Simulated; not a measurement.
# The titanium atom (triplet): density functionals in def2-QZVPP

Aim: run the titanium atom (triplet) with a set of functionals in one basis and compare levels, spin and time.

The runs use an electronic-structure code, Gaussian basis; def2-QZVPP, all electrons in the functionals, frozen cores in the correlation of double hybrids and RPA.

The runs, in order: SPW92, PBE, BLYP, revPBE, r2SCAN, B97M-V, PBE0, B3LYP, r2SCANh, r2SCAN0, BHLYP, CAM-B3LYP, wB97X-V, wB97M-V, HSE06, B2PLYP, PBE-QIDH.

### Step 1. The atom

A free atom, in its lowest state of this spin that the program finds.

1 atom, charge 0, spin multiplicity 3.

No dispersion term is added; B97M-V, wB97X-V, wB97M-V hold VV10 nonlocal correlation. B3LYP takes the VWN-RPA correlation. HSE06 is the plane-wave form.

### Step 2. SPW92 (unrestricted)

File in.yaml:

```yaml
crystal:
  periodic: [false, false, false]
  atoms:
    - {symbol: Ti, position_ang: [0.000000, 0.000000, 0.000000]}
basis:
  gaussian: {orbitals: "def2-QZVPP.json"}
magnetization: {spin_polarized: true, initial_magnetization: 2}
hamiltonian: {xc: {name: SPW92}}
```

Run with:

```bash
> dft run in.yaml --threads 1 --pin off --events-out ev --progress --plain --max-ram 2611MiB
```

Output:

```text
Functional definition: SPW92
  name "SPW92"
  cite "Dirac, Proc. Camb. Phil. Soc. 26, 376 (1930) doi:10.1017/S0305004100016108"
  cite "Slater, Phys. Rev. 81, 385 (1951) doi:10.1103/PhysRev.81.385"
  cite "Perdew & Wang, Phys. Rev. B 45, 13244 (1992) doi:10.1103/PhysRevB.45.13244"
  exchange = slater_x
  correlation = pw_c
468 factors; their error is unknown
mean field evaluation 1: about -23037.4604 eV, gradient 6.0e1 eV
mean field evaluation 2: about -22986.2967 eV, gradient 1.1e2 eV
mean field evaluation 4: about -23054.6418 eV, gradient 1.6e1 eV
mean field evaluation 8: about -23054.5941 eV, gradient 1.5e1 eV
mean field evaluation 16: about -23056.0820 eV, gradient 1.4e-2 eV
mean field evaluation 32: about -23056.0939 eV, gradient 7.4e-2 eV
mean field evaluation 64: about -23056.0962 eV, gradient 2.9e-3 eV
mean field evaluation 96: about -23056.0279 eV, gradient 2.2e-3 eV
mean field evaluation 128: about -23056.0473 eV, gradient 5.6e-1 eV
mean field evaluation 160: about -23056.0962 eV, gradient 2.7e-6 eV
mean field evaluation 192: about -23054.3811 eV, gradient 1.4e1 eV
mean field evaluation 224: about -23055.9812 eV, gradient 6.1e-1 eV
mean field evaluation 256: about -23055.6820 eV, gradient 2.1e0 eV
mean field evaluation 288: about -23056.0954 eV, gradient 9.6e-2 eV
mean field evaluation 320: about -23056.0962 eV, gradient 9.2e-3 eV
mean field -23056.09616183 eV, -847.2959059641 hartree, gradient 8.2e-6 eV, S^2 2.413886; 17 other end points of the search recorded, 0 dependent functions left out
reference -23056.09619004 eV, -847.2959070006 hartree; 12, 10 occupied and 81, 83 virtual orbitals, 468 factors
Total energy: -23056.09619004 eV, -847.2959070006 hartree
```

Wall time 21 s (1 thread of Intel Xeon, shared host).

From the report: ⟨S²⟩ of the determinant 2.414 (pure triplet: 2.00).

### Step 3. PBE (unrestricted)

Edit in.yaml of step 2 so:

```diff
@@ -7,2 +7,3 @@
 magnetization: {spin_polarized: true, initial_magnetization: 2}
-hamiltonian: {xc: {name: SPW92}}
+hamiltonian: {xc: {name: PBE}}
+output: {orbitals: {seedname: orbitals}}
```

The command is unchanged.

Output (excerpt; [...] marks lines left out):

```text
Functional definition: PBE
  name "PBE"
  cite "Perdew, Burke & Ernzerhof, Phys. Rev. Lett. 77, 3865 (1996) doi:10.1103/PhysRevLett.77.3865"
  parent pbe
[...]
468 factors; their error is unknown
[...]
mean field -23105.88973537 eV, -849.1257860403 hartree, gradient 3.1e-6 eV, S^2 2.485711; 18 other end points of the search recorded, 0 dependent functions left out
reference -23105.88976473 eV, -849.1257871191 hartree; 12, 10 occupied and 81, 83 virtual orbitals, 468 factors
Total energy: -23105.88976473 eV, -849.1257871191 hartree
```

Run time: 40 s. Hardware: 1 thread of Intel Xeon, shared host.

From the report: ⟨S²⟩ of the determinant 2.486 (pure triplet: 2.00).

### Step 4. BLYP (unrestricted)

Edit in.yaml of step 3 so:

```diff
@@ -7,3 +7,2 @@
 magnetization: {spin_polarized: true, initial_magnetization: 2}
-hamiltonian: {xc: {name: PBE}}
-output: {orbitals: {seedname: orbitals}}
+hamiltonian: {xc: {name: BLYP}}
```

The command is unchanged.

Output (excerpt; [...] marks lines left out):

```text
Functional definition: BLYP
  name "BLYP"
  cite "Becke, Phys. Rev. A 38, 3098 (1988) doi:10.1103/PhysRevA.38.3098"
  cite "Lee, Yang & Parr, Phys. Rev. B 37, 785 (1988) doi:10.1103/PhysRevB.37.785"
[...]
468 factors; their error is unknown
[...]
mean field -23113.02554203 eV, -849.3880220982 hartree, gradient 7.0e-6 eV, S^2 2.350359; 21 other end points of the search recorded, 0 dependent functions left out
reference -23113.02573610 eV, -849.3880292300 hartree; 12, 10 occupied and 81, 83 virtual orbitals, 468 factors
Total energy: -23113.02573610 eV, -849.3880292300 hartree
```

It took 54 s on 1 thread of Intel Xeon, shared host.

From the report: ⟨S²⟩ of the determinant 2.350 (pure triplet: 2.00).

### Step 5. revPBE (unrestricted)

Edit in.yaml of step 4 so:

```diff
@@ -7,2 +7,2 @@
 magnetization: {spin_polarized: true, initial_magnetization: 2}
-hamiltonian: {xc: {name: BLYP}}
+hamiltonian: {xc: {name: revPBE}}
```

Same command.

Output (excerpt; [...] marks lines left out):

```text
Functional definition: revPBE
  name "revPBE"
  cite "Zhang & Yang, Phys. Rev. Lett. 80, 890 (1998) doi:10.1103/PhysRevLett.80.890"
  cite "Perdew, Burke & Ernzerhof, Phys. Rev. Lett. 77, 3865 (1996) doi:10.1103/PhysRevLett.77.3865"
[...]
468 factors; their error is unknown
[...]
mean field -23109.42617152 eV, -849.2557476719 hartree, gradient 3.2e-6 eV, S^2 2.550136; 17 other end points of the search recorded, 0 dependent functions left out
reference -23109.42620761 eV, -849.2557489980 hartree; 12, 10 occupied and 81, 83 virtual orbitals, 468 factors
Total energy: -23109.42620761 eV, -849.2557489980 hartree
```

Run time: 38 s. Hardware: 1 thread of Intel Xeon, shared host.

From the report: ⟨S²⟩ of the determinant 2.550 (pure triplet: 2.00). The determinant is far from a pure spin state, so its energy mixes those of several spin states (harmless only where they are near-degenerate, as at dissociation).

### Step 6. r2SCAN (unrestricted)

Edit in.yaml of step 5 so:

```diff
@@ -7,2 +7,2 @@
 magnetization: {spin_polarized: true, initial_magnetization: 2}
-hamiltonian: {xc: {name: revPBE}}
+hamiltonian: {xc: {name: r2SCAN}}
```

Same command.

Output (excerpt; [...] marks lines left out):

```text
Functional definition: r2SCAN
  name "r2SCAN"
  cite "Furness, Kaplan, Ning, Perdew & Sun, J. Phys. Chem. Lett. 11, 8208 (2020) doi:10.1021/acs.jpclett.0c02405"
  cite "Furness, Kaplan, Ning, Perdew & Sun, J. Phys. Chem. Lett. 11, 9248 (2020) doi:10.1021/acs.jpclett.0c03077"
  parent r2scan
[...]
468 factors; their error is unknown
[...]
mean field -23111.21600547 eV, -849.3215228563 hartree, gradient 2.2e-5 eV, S^2 2.556233; 44 other end points of the search recorded, 0 dependent functions left out
reference -23111.21603418 eV, -849.3215239111 hartree; 12, 10 occupied and 81, 83 virtual orbitals, 468 factors
Total energy: -23111.21603418 eV, -849.3215239111 hartree
```

Wall time 2 min (1 thread of Intel Xeon, shared host).

From the report: ⟨S²⟩ of the determinant 2.556 (pure triplet: 2.00). The determinant is far from a pure spin state, so its energy mixes those of several spin states (harmless only where they are near-degenerate, as at dissociation).

### Step 7. B97M-V (unrestricted)

Edit in.yaml of step 6 so:

```diff
@@ -7,2 +7,2 @@
 magnetization: {spin_polarized: true, initial_magnetization: 2}
-hamiltonian: {xc: {name: r2SCAN}}
+hamiltonian: {xc: {name: B97M-V}}
```

Same command.

Output (excerpt; [...] marks lines left out):

```text
Functional definition: B97M-V
  name "B97M-V"
  cite "Mardirossian & Head-Gordon, J. Chem. Phys. 142, 074111 (2015) doi:10.1063/1.4907719"
  cite "Becke, J. Chem. Phys. 107, 8554 (1997) doi:10.1063/1.475007"
  cite "Vydrov & Van Voorhis, J. Chem. Phys. 133, 244103 (2010) doi:10.1063/1.3521275"
  # Of w^i u^j: cxij and so on, Table III.
[...]
  gx(w, u) = cx00 + cx01*u + cx02*u^2 + (cx10 + cx11*u)*w
  gss(w, u) = css00 + css02*u^2 + css10*w + (css32*w^3 + css42*w^4)*u^2
  gos(w, u) = cos00 + cos01*u + cos03*u^3 + cos10*w + cos32*w^3*u^2
[...]
      + integral(e_c_pw_mod_opposite_spin*gos(b97_w_opposite, b97_u_opposite)) + vv10(b, c)
468 factors; their error is unknown
[...]
mean field -23106.42098004 eV, -849.1453089218 hartree, gradient 5.6e-6 eV, S^2 2.005557; 8 other end points of the search recorded, 0 dependent functions left out
reference -23106.42102379 eV, -849.1453105298 hartree; 12, 10 occupied and 81, 83 virtual orbitals, 468 factors
Total energy: -23106.42102379 eV, -849.1453105298 hartree
```

It took 64 s on 1 thread of Intel Xeon, shared host; peak memory 0.3 GiB.

From the report: ⟨S²⟩ of the determinant 2.006 (pure triplet: 2.00).

### Step 8. PBE0 (unrestricted)

Edit in.yaml of step 7 so:

```diff
@@ -7,2 +7,3 @@
 magnetization: {spin_polarized: true, initial_magnetization: 2}
-hamiltonian: {xc: {name: B97M-V}}
+hamiltonian: {xc: {name: PBE0}}
+output: {orbitals: {seedname: orbitals}}
```

The command is unchanged.

Output:

```text
Functional definition: PBE0
  name "PBE0"
  cite "Adamo & Barone, J. Chem. Phys. 110, 6158 (1999) doi:10.1063/1.478522"
  cite "Perdew, Burke & Ernzerhof, Phys. Rev. Lett. 77, 3865 (1996) doi:10.1103/PhysRevLett.77.3865"
  parent pbe
  parameter a = 0.25
  parameter kappa = 0.804
  parameter beta = 0.06672455060314922
  exchange = (1 - a)*pbe_x(kappa = kappa, mu = beta*pi^2/3) + a*exact_x
  correlation = pbe_c(beta = beta)
547 factors; their error is unknown
mean field evaluation 1: about -23100.2379 eV, gradient 3.2e1 eV
mean field evaluation 2: about -23069.3456 eV, gradient 6.6e1 eV
mean field evaluation 4: about -23105.7441 eV, gradient 7.2e0 eV
mean field evaluation 8: about -23106.7574 eV, gradient 1.2e0 eV
mean field evaluation 16: about -23106.8456 eV, gradient 5.4e-2 eV
mean field evaluation 32: about -23106.8473 eV, gradient 4.3e-5 eV
mean field -23106.84727610 eV, -849.1609750130 hartree, gradient 3.6e-6 eV, S^2 2.003448; 6 other end points of the search recorded, 0 dependent functions left out
reference -23106.84729823 eV, -849.1609758265 hartree; 12, 10 occupied and 81, 83 virtual orbitals, 547 factors
Total energy: -23106.84729823 eV, -849.1609758265 hartree
```

Wall time 9.1 s (1 thread of Intel Xeon, shared host).

From the report: ⟨S²⟩ of the determinant 2.003 (pure triplet: 2.00).

### Step 9. B3LYP (unrestricted)

Edit in.yaml of step 8 so:

```diff
@@ -7,3 +7,2 @@
 magnetization: {spin_polarized: true, initial_magnetization: 2}
-hamiltonian: {xc: {name: PBE0}}
-output: {orbitals: {seedname: orbitals}}
+hamiltonian: {xc: {name: B3LYP}}
```

Same command.

Output (excerpt; [...] marks lines left out):

```text
Functional definition: B3LYP
  name "B3LYP"
  cite "Stephens, Devlin, Chabalowski & Frisch, J. Phys. Chem. 98, 11623 (1994) doi:10.1021/j100096a001"
  cite "Becke, Phys. Rev. A 38, 3098 (1988) doi:10.1103/PhysRevA.38.3098"
  cite "Lee, Yang & Parr, Phys. Rev. B 37, 785 (1988) doi:10.1103/PhysRevB.37.785"
  cite "Vosko, Wilk & Nusair, Can. J. Phys. 58, 1200 (1980) doi:10.1139/p80-159"
[...]
547 factors; their error is unknown
[...]
mean field -23112.96158302 eV, -849.3856716479 hartree, gradient 1.3e-6 eV, S^2 2.002605; 7 other end points of the search recorded, 0 dependent functions left out
reference -23112.96173042 eV, -849.3856770648 hartree; 12, 10 occupied and 81, 83 virtual orbitals, 547 factors
Total energy: -23112.96173042 eV, -849.3856770648 hartree
```

Wall time 15 s (1 thread of Intel Xeon, shared host).

From the report: ⟨S²⟩ of the determinant 2.003 (pure triplet: 2.00).

### Step 10. r2SCANh (unrestricted)

Edit in.yaml of step 9 so:

```diff
@@ -7,2 +7,2 @@
 magnetization: {spin_polarized: true, initial_magnetization: 2}
-hamiltonian: {xc: {name: B3LYP}}
+hamiltonian: {xc: {name: r2SCANh}}
```

Launched as before.

Output (excerpt; [...] marks lines left out):

```text
Functional definition: r2SCANh
  name "r2SCANh"
  cite "Bursch, Neugebauer, Ehlert & Grimme, J. Chem. Phys. 156, 134105 (2022) doi:10.1063/5.0086040"
  cite "Furness, Kaplan, Ning, Perdew & Sun, J. Phys. Chem. Lett. 11, 8208 (2020) doi:10.1021/acs.jpclett.0c02405"
  cite "Furness, Kaplan, Ning, Perdew & Sun, J. Phys. Chem. Lett. 11, 9248 (2020) doi:10.1021/acs.jpclett.0c03077"
  parent r2scan
[...]
495 factors; their error is unknown
[...]
mean field -23111.08277777 eV, -849.3166268285 hartree, gradient 5.0e-6 eV, S^2 2.430635; 25 other end points of the search recorded, 0 dependent functions left out
reference -23111.08280352 eV, -849.3166277749 hartree; 12, 10 occupied and 81, 83 virtual orbitals, 495 factors
Total energy: -23111.08280352 eV, -849.3166277749 hartree
```

It took 92 s on 1 thread of Intel Xeon, shared host; peak memory 0.27 GiB.

From the report: ⟨S²⟩ of the determinant 2.431 (pure triplet: 2.00).

(Part 1 of 2 ends here.)
